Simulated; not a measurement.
Crystal: TaNbCN.

```
CELL_PARAMETERS angstrom
1.58245 0.91363 5.19178
-1.58245 0.91363 5.19178
0.00000 -1.82726 5.19178
ATOMIC_POSITIONS crystal
Ta 0.25590 0.25590 0.25590
Nb 0.74245 0.74245 0.74245
N 0.50393 0.50393 0.50393
C 0.99772 0.99772 0.99772
```

The cell comes from a database or a generator and needn't be the stable form of this composition.

| Quantity | Value |
| --- | --- |
| Program | unnamed code |
| Task | single point |
| Functional | PBEsol |
| Potentials or basis | built-in PAW |
| Cutoff | 420 eV (not typed: the program's choice for these potentials) |
| k mesh | 10 × 10 × 10 |
| Occupations | fermi-dirac, width 0.05 eV |
| Spin | no spin polarisation |

On this cell: pressure -11.1 GPa; largest force 0.198 eV/Å; band gap on the k mesh none (metal or under the smearing width).

The same run follows on a disturbed copy (atoms moved at random, drawn with an rms of 0.05 Å):

```
Ta Nb N C
1.0
     1.58245    0.91363    5.19178
    -1.58245    0.91363    5.19178
     0.00000   -1.82726    5.19178
Ta Nb N C
1 1 1 1
Direct
  0.25117 0.25842 0.26026
  0.75578 0.72127 0.74980
  0.49260 0.51525 0.50291
  0.01192 0.99867 0.98067
```

What does the disturbed cell give?

The energy (extrapolated to zero smearing) moves by +14.9 meV/atom; pressure -10.1 GPa; largest force 1.235 eV/Å; band gap on the k mesh none (metal or under the smearing width).

Forces in eV/Å, atoms in the order of the input:
```
Ta   0.191  0.559 -0.492
Nb  -0.432  0.560  0.208
N    0.341  0.041 -0.128
C   -0.099 -1.160  0.412
```

Stress tensor (GPa, compression positive):
```
-10.31  -1.24  -3.11
 -1.24 -10.09   0.05
 -3.11   0.05  -9.76
```

Caveats: the PAW data sets come from PBE, with cores solved anew for the run's functional, which leaves a small shift of forces and pressure.

Time and hardware: of two timed runs behind this (PBEsol single point; inputs of 4 atoms), the shorter took 6.3 s of wall time and the longer 26 s, on one thread of Intel Xeon at 2.3 GHz. Launch command: `dft run input.yaml --threads 1 --pin off --max-ram 3584MiB --backend cpu --events-out ev --progress --plain --runs-dir out`. The hosts were shared, and the program was a development build.
